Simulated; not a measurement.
# AlRh: single points about a listed cell

A set of self-consistent runs on AlRh under moves of single atoms, further strains and shifts, swapped elements, other functionals, to map its energy surface near the listed cell.

Program: an electronic-structure code. Level of theory: DFT PBE, scalar-relativistic, plane waves, PAW. These are calculated values, not measurements.

## 1. The system as given

The structure is cubic, space group Pm-3m (No. 221). Conventional cell: a = 2.977 Å, b = 2.977 Å, c = 2.977 Å, α = 90.00°, β = 90.00°, γ = 90.00°. Al (site symmetry m-3m) is surrounded by 8 Rh at 2.58 Å. Around Rh (site symmetry m-3m) lie 8 Al at 2.58 Å.

Structure file:

```cif
data_structure
_symmetry_space_group_name_H-M 'P 1'
_symmetry_Int_Tables_number 1
_cell_length_a 2.9773
_cell_length_b 2.9773
_cell_length_c 2.9773
_cell_angle_alpha 90.000
_cell_angle_beta 90.000
_cell_angle_gamma 90.000
_cell_volume 26.39
loop_
_atom_site_label
_atom_site_type_symbol
_atom_site_fract_x
_atom_site_fract_y
_atom_site_fract_z
_atom_site_occupancy
Al1 Al 0.00000 0.00000 0.00000 1
Rh1 Rh 0.50000 0.50000 0.50000 1
```

The structure comes from the Materials Project (structure only).

## 2. One element swapped: Al → B, first probe

What differs from the listed cell: B takes all sites of Al, and lengths are scaled by 0.916 as a first guess of the size; strain xx, yy, zz, yz, xz, xy = +0.1, +0.1, +0.1, +0.0, +0.0, +0.0 %.

Contents of input.yaml:

```yaml
crystal:
  lattice:
    - [2.7296303421, 0.0, 0.0]
    - [0.0, 2.7296303421, 0.0]
    - [0.0, 0.0, 2.7296303421]
  atoms:
    - { symbol: B, position: [0.0, 0.0, 0.0] }
    - { symbol: Rh, position: [0.5, 0.5, 0.5] }
basis:
  ecutwfc: 420
kpoints:
  mp_grid: { grid: [6, 6, 6] }
hamiltonian:
  xc: pbe
scf:
  occupations: { method: gaussian, width: 0.1 }
output:
  forces: true
  stress: true
  eigenvalues: true
```

The log of the run:

```text
[... 31 lines left out ...]
SCF 1 converged in 6 iterations: F = -6558.776521 eV  dr2 = 7.11e-9
SCF converged after 6 iterations
Free energy (F): -6558.776521 eV
Harris-Foulkes:  -6558.776521 eV  (|F-HF|=5.84e-9)
Internal energy: -6558.771613 eV  (E = F + TS)
E sigma→0 (E₀):  -6558.774067 eV
Entropy (-TS):   -0.004908 eV (-2.454 meV/atom)
Fermi energy:    19.689848 eV
--- Per-component energies (eV) ---
  E_band       = -107.255551
  E_kinetic    = 618.682992
  E_local      = -1854.638720  (includes V_loc(G=0)·N_el)
  E_nonlocal   = 365.485622
  E_hartree    = 676.623392
  E_xc         = -253.754798
  E_vxc        = -316.486342  (∫ρ·V_xc dr)
  E_paw        = -3665.241642  (= ΣΔE_a)
  E_vpaw       = -273.550965  (= ΣTr[D̂ρ^β])
  E_aug_tail   = 0.000856  (compensation charges beyond the density's cutoff)
  E_ewald      = -2445.929315
  E_smearing   = -0.004908  (= −TS)
  E_closure    = 0.000000  (closes the sum)
  Σ components = -6558.776521   (vs F -6558.776521, Δ=0.00e0)
--- Forces (eV/Å), atoms counted from 1 ---
  atom   1  B     -0.00000000     0.00000000     0.00000000
  atom   2  Rh     0.00000000    -0.00000000     0.00000000
  max |Σ_I F_I| component: 3.74e-29 eV/Å
--- Stress (GPa, compression-positive) ---
       -7.412964      -0.000000       0.000000
        0.000000      -7.412964       0.000000
        0.000000      -0.000000      -7.412964
  P = ⅓ Tr σ = -7.4130 GPa (-74.130 kbar)
--- Band table (eV; the first three rows and the last of 20) ---
  k-point 0: bands = ["-59.8372", "-27.5683", "-27.5683", "-27.5683", "7.1035", "13.8744", "13.8744", "18.2624", "18.2624", "18.2624", "21.9367", "21.9367", "21.9367", "32.0242"]
  k-point 1: bands = ["-59.8291", "-27.6591", "-27.5603", "-27.5603", "7.6721", "14.0242", "14.0305", "17.3222", "17.3222", "18.3152", "20.8313", "23.2075", "23.2075", "32.4082"]
  k-point 2: bands = ["-59.8128", "-27.8378", "-27.5441", "-27.5441", "9.2180", "13.4032", "14.3647", "16.1237", "16.1237", "18.4227", "20.0321", "25.3294", "25.3294", "31.2843"]
  k-point 19: bands = ["-59.7417", "-27.8374", "-27.8374", "-27.8374", "12.0758", "12.0758", "12.0758", "17.3623", "19.7432", "19.7432", "25.4038", "25.4038", "25.4038", "25.8983"]
```

Wall time 0.51 s (1 thread of an Arm CPU, shared host); peak memory 0.25 GiB.

## 3. Substitution of an element: Al → B

input.yaml: that of step 2 with these lines changed.

```diff
@@ -11,3 +11,3 @@
 kpoints:
-  mp_grid: { grid: [6, 6, 6] }
+  mp_grid: { grid: [16, 16, 16] }
 hamiltonian:
```

The log of the run:

```text
Warning: RAYON_NUM_THREADS=1 ignored (pool sized by the plan → 1); use --threads N
Engine: dft, aarch64-unknown-linux-gnu
Pseudopotentials: kind: paw
Pseudopotential: B, paw, valence charge 3, recommended cutoff 420 eV (normal), B.paw
Pseudopotential: Rh, paw, valence charge 17, recommended cutoff 420 eV (normal), Rh.paw
Functional definition: PBE
  parameter kappa = 0.804
  parameter beta = 0.06672455060314922
  exchange = pbe_x(kappa = kappa, mu = beta*pi^2/3)
  correlation = pbe_c(beta = beta)
Crystal: 2 atoms, lattice volume = 20.338 Å³
Basis set: ecut = 420 eV, 389 PW (Γ), exchange–correlation on 40×40×40 points (8 copies of the dense FFT grid, shifted against one another)
Bands: 14, of which v1, the nominal top of the filled ones, is band 10 counted from 1 (9 counted from 0)
Symmetry: 48 space group operations
Space group: Pm-3m (ITA 221), of the structure as read, at distance tolerance 2.7e-5 Å
k-points: 165 of 4096
Non-local potential: B, projectors of the file, l = 0: 2, l = 1: 2, l = 2: 1
Non-local potential: Rh, projectors of the file, l = 0: 3, l = 1: 2, l = 2: 2, l = 3: 1
PAW form: soft (Blöchl's): semilocal exchange-correlation on the pseudo side does not see the compensation charge
PAW one-centre angular grid: B, 110 points (default); XC on 64 Gauss nodes
PAW one-centre angular grid: Rh, 590 points (default); XC on 64 Gauss nodes
Initial density: superposition of atomic densities (neutral atoms: chi_scale 0, normalization atom), corrected by the library's trained network
Initial wavefunctions: pseudopotential atomic-orbital guess
Functional: x = pbe(κ = 0.804, μ = 0.2195149727645171), c = pbe(β = 0.06672455060314922)
SCF iter   1: F=—  HF=-6558.764795 eV  |F-HF|=—  |Δ(HF+E_count)|=         —  Δρ=5.51e-3  dr2=5.56e-3  ethr=1.77e-3  ⟨swp⟩=4.2  Hψ=10686  notcnv=0
preconditioner: auto → none  [metal: Δε(μ)=0.012 eV  Ē_g=9.712 eV  σ=0.100 eV  W_gap=0.07  n_scr=6 (ndim 8)  ℏωp=28.5 eV  f_vac=0.000  D(μ)=0.53/eV (n_scr^D=0)  sad-step TF]
SCF iter   2: F=—  HF=-6558.765297 eV  |F-HF|=—  |Δ(HF+E_count)|=   5.02e-4  Δρ=3.31e-3  dr2=2.39e-3  ethr=2.78e-5  ⟨swp⟩=1.1  Hψ=3671  notcnv=0
SCF iter   3: F=—  HF=-6558.765139 eV  |F-HF|=—  |Δ(HF+E_count)|=   1.58e-4  Δρ=3.68e-4  dr2=2.61e-5  ethr=1.20e-5  ⟨swp⟩=1.0  Hψ=2320  notcnv=0
SCF iter   4: F=—  HF=-6558.765147 eV  |F-HF|=—  |Δ(HF+E_count)|=   8.48e-6  Δρ=8.75e-5  dr2=4.29e-7  ethr=1.31e-7  ⟨swp⟩=2.2  Hψ=3091  notcnv=0
iter 5 did not close the SCF: its close was put off for the readings that it lacked (scf_convergence_deferred on its scf_iter line)
SCF iter   5: F=-6558.765147 eV  HF=-6558.765147 eV  |F-HF|=7.37e-11  |Δ(HF+E_count)|=   2.23e-7  Δρ=6.12e-6  dr2=3.13e-9  ethr=2.14e-9  ⟨swp⟩=2.7  Hψ=3928  notcnv=0
SCF iter   6: F=-6558.765147 eV  HF=-6558.765147 eV  |F-HF|=1.82e-12  |Δ(HF+E_count)|=   1.06e-9  Δρ=9.23e-7  dr2=7.41e-11  ethr=1.56e-11  ⟨swp⟩=1.7  Hψ=6767  notcnv=0
SCF 1 converged in 6 iterations: F = -6558.765147 eV  dr2 = 7.41e-11
SCF converged after 6 iterations
Free energy (F): -6558.765147 eV
Harris-Foulkes:  -6558.765147 eV  (|F-HF|=1.82e-12)
Internal energy: -6558.762387 eV  (E = F + TS)
E sigma→0 (E₀):  -6558.763767 eV
Entropy (-TS):   -0.002760 eV (-1.380 meV/atom)
Fermi energy:    19.807296 eV
--- Per-component energies (eV) ---
  E_band       = -106.386022
  E_kinetic    = 618.957034
  E_local      = -1855.742378  (includes V_loc(G=0)·N_el)
  E_nonlocal   = 365.485794
  E_hartree    = 677.537999
  E_xc         = -253.729785
  E_vxc        = -316.459035  (∫ρ·V_xc dr)
  E_paw        = -3665.342594  (= ΣΔE_a)
  E_vpaw       = -273.704642  (= ΣTr[D̂ρ^β])
  E_aug_tail   = 0.000858  (compensation charges beyond the density's cutoff)
  E_ewald      = -2445.929315
  E_smearing   = -0.002760  (= −TS)
  E_closure    = 0.000000  (closes the sum)
  Σ components = -6558.765147   (vs F -6558.765147, Δ=0.00e0)
--- Forces (eV/Å), atoms counted from 1 ---
  atom   1  B     -0.00000000     0.00000000     0.00000000
  atom   2  Rh     0.00000000     0.00000000     0.00000000
  max |Σ_I F_I| component: 1.39e-29 eV/Å
--- Stress (GPa, compression-positive) ---
       -7.522552       0.000000       0.000000
        0.000000      -7.522552       0.000000
        0.000000       0.000000      -7.522552
  P = ⅓ Tr σ = -7.5226 GPa (-75.226 kbar)
--- Band table (eV; the first three rows and the last of 165) ---
  k-point 0: bands = ["-59.7625", "-27.4978", "-27.4978", "-27.4978", "7.0889", "13.9226", "13.9226", "18.3146", "18.3146", "18.3146", "21.9018", "21.9018", "21.9018", "32.0135"]
  k-point 1: bands = ["-59.7612", "-27.5117", "-27.4966", "-27.4966", "7.1707", "13.9461", "13.9549", "18.1338", "18.1338", "18.3226", "21.7027", "22.1287", "22.1287", "32.1102"]
  k-point 2: bands = ["-59.7577", "-27.5512", "-27.4931", "-27.4931", "7.4123", "14.0138", "14.0279", "17.7021", "17.7021", "18.3456", "21.2043", "22.6992", "22.6992", "32.2961"]
  k-point 164: bands = ["-59.6667", "-27.7674", "-27.7674", "-27.7674", "12.0870", "12.0870", "12.0870", "17.3199", "19.8097", "19.8097", "25.4083", "25.4083", "25.4083", "25.9128"]
```

Run time: 2 s. Hardware: 1 thread of an Arm CPU, shared host; peak memory 0.31 GiB.

## 4. A change within a subgroup

Against the listed cell: strain xx, yy, zz, yz, xz, xy = +1.9, +10.9, +1.9, +0.0, +0.2, +0.0 %.

Contents of input.yaml:

```yaml
crystal:
  lattice:
    - [3.0338618237, 0.0, 0.0053591804]
    - [0.0, 3.301820846, 0.0]
    - [0.0053591804, 0.0, 3.0338618237]
  atoms:
    - { symbol: Al, position: [0.0, 0.0, 0.0] }
    - { symbol: Rh, position: [0.5, 0.5, 0.5] }
basis:
  ecutwfc: 420
kpoints:
  mp_grid: { grid: [12, 12, 12] }
hamiltonian:
  xc: pbe
scf:
  occupations: { method: gaussian, width: 0.1 }
output:
  forces: true
  stress: true
  eigenvalues: true
```

The log of the run:

```text
Warning: RAYON_NUM_THREADS=1 ignored (pool sized by the plan → 1); use --threads N
Engine: dft, aarch64-unknown-linux-gnu
Pseudopotentials: kind: paw
Pseudopotential: Al, paw, valence charge 3, recommended cutoff 420 eV (normal), Al.paw
Pseudopotential: Rh, paw, valence charge 17, recommended cutoff 420 eV (normal), Rh.paw
Functional definition: PBE
  parameter kappa = 0.804
  parameter beta = 0.06672455060314922
  exchange = pbe_x(kappa = kappa, mu = beta*pi^2/3)
  correlation = pbe_c(beta = beta)
Crystal: 2 atoms, lattice volume = 30.391 Å³
Basis set: ecut = 420 eV, 579 PW (Γ), exchange–correlation on 48×48×48 points (8 copies of the dense FFT grid, shifted against one another)
Bands: 14, of which v1, the nominal top of the filled ones, is band 10 counted from 1 (9 counted from 0)
Symmetry: 8 space group operations
Space group: Cmmm (ITA 65), of the structure as read, at distance tolerance 3.1e-5 Å
k-points: 301 of 1728
Non-local potential: Al, projectors of the file, l = 0: 2, l = 1: 2, l = 2: 1
Non-local potential: Rh, projectors of the file, l = 0: 3, l = 1: 2, l = 2: 2, l = 3: 1
PAW form: soft (Blöchl's): semilocal exchange-correlation on the pseudo side does not see the compensation charge
PAW one-centre angular grid: Al, 110 points (default); XC on 64 Gauss nodes
PAW one-centre angular grid: Rh, 590 points (default); XC on 64 Gauss nodes
Initial density: superposition of atomic densities (neutral atoms: chi_scale 0, normalization atom), corrected by the library's trained network
Initial wavefunctions: pseudopotential atomic-orbital guess
Functional: x = pbe(κ = 0.804, μ = 0.2195149727645171), c = pbe(β = 0.06672455060314922)
SCF iter   1: F=—  HF=-6942.313321 eV  |F-HF|=—  |Δ(HF+E_count)|=         —  Δρ=1.72e-3  dr2=5.31e-4  ethr=1.77e-3  ⟨swp⟩=4.6  Hψ=19982  notcnv=0
preconditioner: auto → none  [metal: Δε(μ)=0.021 eV  Ē_g=8.178 eV  σ=0.100 eV  W_gap=0.12  n_scr=6 (ndim 8)  ℏωp=23.3 eV  f_vac=0.000  D(μ)=0.69/eV (n_scr^D=2)  sad-step TF]
SCF iter   2: F=—  HF=-6942.313903 eV  |F-HF|=—  |Δ(HF+E_count)|=   5.82e-4  Δρ=9.57e-4  dr2=2.42e-4  ethr=2.65e-6  ⟨swp⟩=2.0  Hψ=8501  notcnv=0
SCF iter   3: F=—  HF=-6942.313930 eV  |F-HF|=—  |Δ(HF+E_count)|=   2.66e-5  Δρ=1.43e-4  dr2=9.64e-6  ethr=1.21e-6  ⟨swp⟩=2.5  Hψ=5633  notcnv=0
SCF iter   4: F=—  HF=-6942.313923 eV  |F-HF|=—  |Δ(HF+E_count)|=   6.33e-6  Δρ=3.20e-5  dr2=6.59e-8  ethr=4.82e-8  ⟨swp⟩=2.3  Hψ=5725  notcnv=0
iter 5 did not close the SCF: its close was put off for the readings that it lacked (scf_convergence_deferred on its scf_iter line)
SCF iter   5: F=-6942.313924 eV  HF=-6942.313924 eV  |F-HF|=2.32e-9  |Δ(HF+E_count)|=   1.40e-7  Δρ=7.50e-6  dr2=8.68e-9  ethr=3.29e-10  ⟨swp⟩=2.0  Hψ=6390  notcnv=0
SCF iter   6: F=-6942.313924 eV  HF=-6942.313924 eV  |F-HF|=8.19e-10  |Δ(HF+E_count)|=  5.91e-10  Δρ=1.89e-6  dr2=1.01e-9  ethr=4.34e-11  ⟨swp⟩=2.1  Hψ=13201  notcnv=0
SCF 1 converged in 6 iterations: F = -6942.313924 eV  dr2 = 1.01e-9
SCF converged after 6 iterations
Free energy (F): -6942.313924 eV
Harris-Foulkes:  -6942.313924 eV  (|F-HF|=8.19e-10)
Internal energy: -6942.310488 eV  (E = F + TS)
E sigma→0 (E₀):  -6942.312206 eV
Entropy (-TS):   -0.003435 eV (-1.718 meV/atom)
Fermi energy:    14.081239 eV
--- Per-component energies (eV) ---
  E_band       = -189.839672
  E_kinetic    = 596.781063
  E_local      = -2334.452694  (includes V_loc(G=0)·N_el)
  E_nonlocal   = 364.801252
  E_hartree    = 883.256186
  E_xc         = -261.581639
  E_vxc        = -307.451543  (∫ρ·V_xc dr)
  E_paw        = -4054.880017  (= ΣΔE_a)
  E_vpaw       = -276.032841  (= ΣTr[D̂ρ^β])
  E_aug_tail   = 0.000882  (compensation charges beyond the density's cutoff)
  E_ewald      = -2136.235519
  E_smearing   = -0.003435  (= −TS)
  E_closure    = 0.000000  (closes the sum)
  Σ components = -6942.313924   (vs F -6942.313924, Δ=0.00e0)
--- Forces (eV/Å), atoms counted from 1 ---
  atom   1  Al     0.00000000    -0.00000000     0.00000000
  atom   2  Rh     0.00000000    -0.00000000     0.00000000
  max |Σ_I F_I| component: 5.68e-29 eV/Å
--- Stress (GPa, compression-positive) ---
      -15.178161      -0.000000      -0.229739
       -0.000000     -20.329227       0.000000
       -0.229739       0.000000     -15.178161
  P = ⅓ Tr σ = -16.8952 GPa (-168.952 kbar)
--- Band table (eV; the first three rows and the last of 301) ---
  k-point 0: bands = ["-64.1292", "-32.0329", "-31.9839", "-31.9818", "4.5123", "10.2858", "10.2935", "12.8101", "12.8240", "13.1800", "17.4343", "19.7515", "19.7657", "22.8568"]
  k-point 1: bands = ["-64.1287", "-32.0322", "-31.9907", "-31.9821", "4.6353", "10.3260", "10.3418", "12.6597", "12.8305", "13.0737", "17.6904", "18.9172", "19.9597", "22.7682"]
  k-point 2: bands = ["-64.1273", "-32.0304", "-32.0117", "-31.9805", "4.9989", "10.4198", "10.4608", "12.2876", "12.8047", "12.8667", "17.4229", "18.3625", "20.5157", "22.4653"]
  k-point 300: bands = ["-64.1118", "-32.0813", "-32.0800", "-32.0549", "9.3741", "9.4301", "9.4397", "13.6940", "14.1453", "15.4155", "16.9930", "17.2911", "17.3427", "19.7110"]
```

Wall time 5.8 s (1 thread of an Arm CPU, shared host); peak memory 0.38 GiB.

## 5. A change within a subgroup

The change: strain xx, yy, zz, yz, xz, xy = -5.3, -1.6, -2.9, +0.0, +0.1, +0.0 %; atoms moved by 0.03 Å root mean square, at most 0.03 Å.

Contents of input.yaml:

```yaml
crystal:
  lattice:
    - [2.82017939, 0.0, 0.0026795902]
    - [0.0, 2.9285837012, 0.0]
    - [0.0026795902, 0.0, 2.8904144271]
  atoms:
    - { symbol: Al, position: [-0.009753481, 0.0, -0.002529577] }
    - { symbol: Rh, position: [0.509753481, 0.5, 0.502529577] }
basis:
  ecutwfc: 420
kpoints:
  mp_grid: { grid: [14, 12, 12] }
hamiltonian:
  xc: pbe
scf:
  occupations: { method: gaussian, width: 0.1 }
output:
  forces: true
  stress: true
  eigenvalues: true
  populations: true
```

The log of the run:

```text
Warning: RAYON_NUM_THREADS=1 ignored (pool sized by the plan → 1); use --threads N
Engine: dft, aarch64-unknown-linux-gnu
Pseudopotentials: kind: paw
Pseudopotential: Al, paw, valence charge 3, recommended cutoff 420 eV (normal), Al.paw
Pseudopotential: Rh, paw, valence charge 17, recommended cutoff 420 eV (normal), Rh.paw
Functional definition: PBE
  parameter kappa = 0.804
  parameter beta = 0.06672455060314922
  exchange = pbe_x(kappa = kappa, mu = beta*pi^2/3)
  correlation = pbe_c(beta = beta)
Crystal: 2 atoms, lattice volume = 23.872 Å³
Basis set: ecut = 420 eV, 461 PW (Γ), exchange–correlation on 40×40×40 points (8 copies of the dense FFT grid, shifted against one another)
Bands: 14, of which v1, the nominal top of the filled ones, is band 10 counted from 1 (9 counted from 0)
Symmetry: 2 space group operations
Space group: Pm (ITA 6), of the structure as read, at distance tolerance 2.9e-5 Å
k-points: 602 of 2016 (time reversal used)
Non-local potential: Al, projectors of the file, l = 0: 2, l = 1: 2, l = 2: 1
Non-local potential: Rh, projectors of the file, l = 0: 3, l = 1: 2, l = 2: 2, l = 3: 1
PAW form: soft (Blöchl's): semilocal exchange-correlation on the pseudo side does not see the compensation charge
PAW one-centre angular grid: Al, 110 points (default); XC on 64 Gauss nodes
PAW one-centre angular grid: Rh, 590 points (default); XC on 64 Gauss nodes
Initial density: superposition of atomic densities (neutral atoms: chi_scale 0, normalization atom), corrected by the library's trained network
Initial wavefunctions: pseudopotential atomic-orbital guess
Functional: x = pbe(κ = 0.804, μ = 0.2195149727645171), c = pbe(β = 0.06672455060314922)
SCF iter   1: F=—  HF=-6942.229957 eV  |F-HF|=—  |Δ(HF+E_count)|=         —  Δρ=3.45e-3  dr2=8.90e-4  ethr=1.77e-3  ⟨swp⟩=4.9  Hψ=41396  notcnv=0
preconditioner: auto → none  [metal: Δε(μ)=0.016 eV  Ē_g=10.218 eV  σ=0.100 eV  W_gap=0.09  n_scr=6 (ndim 8)  ℏωp=26.3 eV  f_vac=0.000  D(μ)=0.56/eV (n_scr^D=0)  sad-step TF]
SCF iter   2: F=—  HF=-6942.230293 eV  |F-HF|=—  |Δ(HF+E_count)|=   3.36e-4  Δρ=1.77e-3  dr2=2.63e-4  ethr=4.45e-6  ⟨swp⟩=2.1  Hψ=16713  notcnv=0
SCF iter   3: F=—  HF=-6942.230256 eV  |F-HF|=—  |Δ(HF+E_count)|=   3.70e-5  Δρ=1.49e-4  dr2=2.51e-6  ethr=1.31e-6  ⟨swp⟩=2.8  Hψ=13619  notcnv=0
SCF iter   4: F=—  HF=-6942.230269 eV  |F-HF|=—  |Δ(HF+E_count)|=   1.33e-5  Δρ=5.67e-5  dr2=6.31e-7  ethr=1.25e-8  ⟨swp⟩=2.1  Hψ=12559  notcnv=0
iter 5 did not close the SCF: its close was put off for the readings that it lacked (scf_convergence_deferred on its scf_iter line)
SCF iter   5: F=-6942.230269 eV  HF=-6942.230269 eV  |F-HF|=2.07e-9  |Δ(HF+E_count)|=   1.99e-7  Δρ=7.53e-6  dr2=4.81e-9  ethr=3.15e-9  ⟨swp⟩=2.1  Hψ=11967  notcnv=0
SCF iter   6: F=-6942.230269 eV  HF=-6942.230269 eV  |F-HF|=5.91e-11  |Δ(HF+E_count)|=   2.57e-9  Δρ=1.43e-6  dr2=1.43e-10  ethr=2.40e-11  ⟨swp⟩=2.1  Hψ=26621  notcnv=0
SCF 1 converged in 6 iterations: F = -6942.230269 eV  dr2 = 1.43e-10
SCF converged after 6 iterations
Free energy (F): -6942.230269 eV
Harris-Foulkes:  -6942.230269 eV  (|F-HF|=5.91e-11)
Internal energy: -6942.227482 eV  (E = F + TS)
E sigma→0 (E₀):  -6942.228875 eV
Entropy (-TS):   -0.002787 eV (-1.394 meV/atom)
Fermi energy:    19.392779 eV
--- Per-component energies (eV) ---
  E_band       = -108.321668
  E_kinetic    = 609.013656
  E_local      = -2060.971804  (includes V_loc(G=0)·N_el)
  E_nonlocal   = 365.548255
  E_hartree    = 784.492753
  E_xc         = -266.521789
  E_vxc        = -314.034310  (∫ρ·V_xc dr)
  E_paw        = -4055.791400  (= ΣΔE_a)
  E_vpaw       = -276.863932  (= ΣTr[D̂ρ^β])
  E_aug_tail   = 0.000863  (compensation charges beyond the density's cutoff)
  E_ewald      = -2317.998016
  E_smearing   = -0.002787  (= −TS)
  E_closure    = 0.000000  (closes the sum)
  Σ components = -6942.230269   (vs F -6942.230269, Δ=0.00e0)
--- Forces (eV/Å), atoms counted from 1 ---
  atom   1  Al     0.53024098    -0.00000000     0.14137917
  atom   2  Rh    -0.53024786     0.00000000    -0.14138695
  max |Σ_I F_I| component: 7.79e-6 eV/Å
--- Stress (GPa, compression-positive) ---
       38.528179      -0.000000      -0.120485
       -0.000000      28.875114      -0.000000
       -0.120485      -0.000000      30.853957
  P = ⅓ Tr σ = 32.7524 GPa (327.524 kbar)
--- Band table (eV; the first three rows and the last of 602) ---
  k-point 0: bands = ["-59.7901", "-27.6844", "-27.6666", "-27.6073", "7.7075", "13.5886", "13.6086", "17.2612", "17.4550", "17.5391", "24.1843", "24.6128", "25.4491", "29.2025"]
  k-point 1: bands = ["-59.7891", "-27.6833", "-27.6809", "-27.6062", "7.8501", "13.6438", "13.6566", "17.1002", "17.4024", "17.4708", "23.8720", "24.4565", "25.7006", "28.9612"]
  k-point 2: bands = ["-59.7861", "-27.7197", "-27.6801", "-27.6031", "8.2681", "13.7758", "13.7812", "16.7047", "17.0585", "17.5139", "22.4489", "25.1845", "26.3694", "28.2367"]
  k-point 601: bands = ["-59.7400", "-27.8281", "-27.8249", "-27.8147", "12.6425", "12.6648", "12.6954", "18.7620", "19.0219", "21.6233", "22.1046", "22.1932", "22.4011", "26.4848"]
--- Löwdin populations: 2 sites ---
  site symbol       q [e]
     0     Al      2.9296
     1     Rh     16.9446
  spilling = 0.006289 (of n_electrons = 20.000000)
```

Wall time 19 s (1 thread of an Arm CPU, shared host); peak memory 0.48 GiB.

Site by site:

| atom | Löwdin electrons |
| --- | --- |
| Al1 | 2.93 |
| Rh2 | 16.94 |

(Part 1 of 2 ends here.)
